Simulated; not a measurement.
# Mo2WS6: the cost of one run

Method: DFT PBE+D3(BJ), scalar-relativistic, plane waves, PAW.

9 further runs of the same task are left out: 2 that didn't finish, 7 set aside as unsound or not needed.

## Step 1: Starting point

It takes space group P-6m2 (No. 187, hexagonal). Conventional cell: a = 3.184 Å, b = 3.184 Å, c = 28.362 Å, α = 90.00°, β = 90.00°, γ = 120.00°. Mo (site symmetry 3m) has 6 S at 2.41 Å as nearest neighbours. W (site symmetry -6m2) has 6 S at 2.41 Å as nearest neighbours. Around S (site symmetry 3m) lie 3 W at 2.41 Å. Around S (site symmetry 3m) lie 3 Mo at 2.41 Å.

Structure file:

```cif
data_structure
_symmetry_space_group_name_H-M 'P 1'
_symmetry_Int_Tables_number 1
_cell_length_a 3.1841
_cell_length_b 3.1841
_cell_length_c 28.3623
_cell_angle_alpha 90.000
_cell_angle_beta 90.000
_cell_angle_gamma 120.000
_cell_volume 249.03
loop_
_atom_site_label
_atom_site_type_symbol
_atom_site_fract_x
_atom_site_fract_y
_atom_site_fract_z
_atom_site_occupancy
Mo1 Mo 0.33333 0.66667 0.76912 1
Mo2 Mo 0.33333 0.66667 0.23088 1
W1 W 0.66667 0.33333 0.00000 1
S1 S 0.33333 0.66667 0.05501 1
S2 S 0.66667 0.33333 0.71444 1
S3 S 0.66667 0.33333 0.17617 1
S4 S 0.66667 0.33333 0.82383 1
S5 S 0.66667 0.33333 0.28556 1
S6 S 0.33333 0.66667 0.94499 1
```

The structure comes from the Materials Project (structure only).

## Step 8: Setting up the map

The energy is mapped over a normal mode and a strain (zone-centre modes of the cell shown) (x along [1 0 0], y along [1 2 0], z along [0 0 1] of the conventional cell).

First coordinate, amplitude of mode 4 (8 cm⁻¹), largest displacement in the unstrained cell: 11 values from −0.70 Å. Second coordinate, equal normal strain along x and y: 7 values from −4.00 %.

Nothing else is relaxed (the pattern is fixed in fractional coordinates). Energies count from the relaxed high-symmetry cell. Points are written as (first, second).

The patterns, per unit of each coordinate (Å):

| atom | x1 | y1 | z1 |
| --- | --- | --- | --- |
| Mo1 | 0.985 | 0.000 | 0.000 |
| Mo2 | -0.985 | 0.000 | 0.000 |
| W3 | 0.000 | 0.000 | 0.000 |
| S4 | -0.013 | 0.000 | 0.000 |
| S5 | 1.000 | 0.000 | 0.000 |
| S6 | -0.972 | 0.000 | 0.000 |
| S7 | 0.972 | 0.000 | 0.000 |
| S8 | -1.000 | 0.000 | 0.000 |
| S9 | 0.013 | 0.000 | 0.000 |

(The set-up runs are not shown.)

## Step 9: The run at (−0.70 Å, −4.00 %)

Contents of input.yaml:

```yaml
crystal:
  lattice:
    - [3.0249600866, 0.0, 0.0]
    - [-1.5124800433, 2.6196922804, 0.0]
    - [0.0, 0.0, 18.775715761]
  atoms:
    - { symbol: Mo, position: [0.1145681278, 0.6666666667, 0.6770421221] }
    - { symbol: Mo, position: [0.5520985389, 0.6666666667, 0.3229578779] }
    - { symbol: W, position: [0.6666666667, 0.3333333333, 0.0] }
    - { symbol: S, position: [0.3363315973, 0.6666666667, 0.0839396879] }
    - { symbol: S, position: [0.4445149752, 0.3333333333, 0.5936525747] }
    - { symbol: S, position: [0.8825975745, 0.3333333333, 0.2395731848] }
    - { symbol: S, position: [0.4507357588, 0.3333333333, 0.7604268152] }
    - { symbol: S, position: [0.8888183582, 0.3333333333, 0.4063474253] }
    - { symbol: S, position: [0.3303350693, 0.6666666667, 0.9160603121] }
basis:
  ecutwfc: 420
kpoints:
  mp_grid: { grid: [12, 12, 2] }
hamiltonian:
  xc: pbe
  dispersion: d3bj
scf:
  occupations: { method: methfessel_paxton, width: 0.35 }
output:
  forces: true
  stress: true
  eigenvalues: true
```

Command:

```bash
$ dft run input.yaml --threads 4 --pin off --max-ram 8192MiB --backend cpu --events-out ev --progress --plain --runs-dir out
```

Q: Estimate wall time and peak memory on 4 threads of Arm Neoverse V1, shared host.

About 15 s, with a peak of 0.76 GiB.
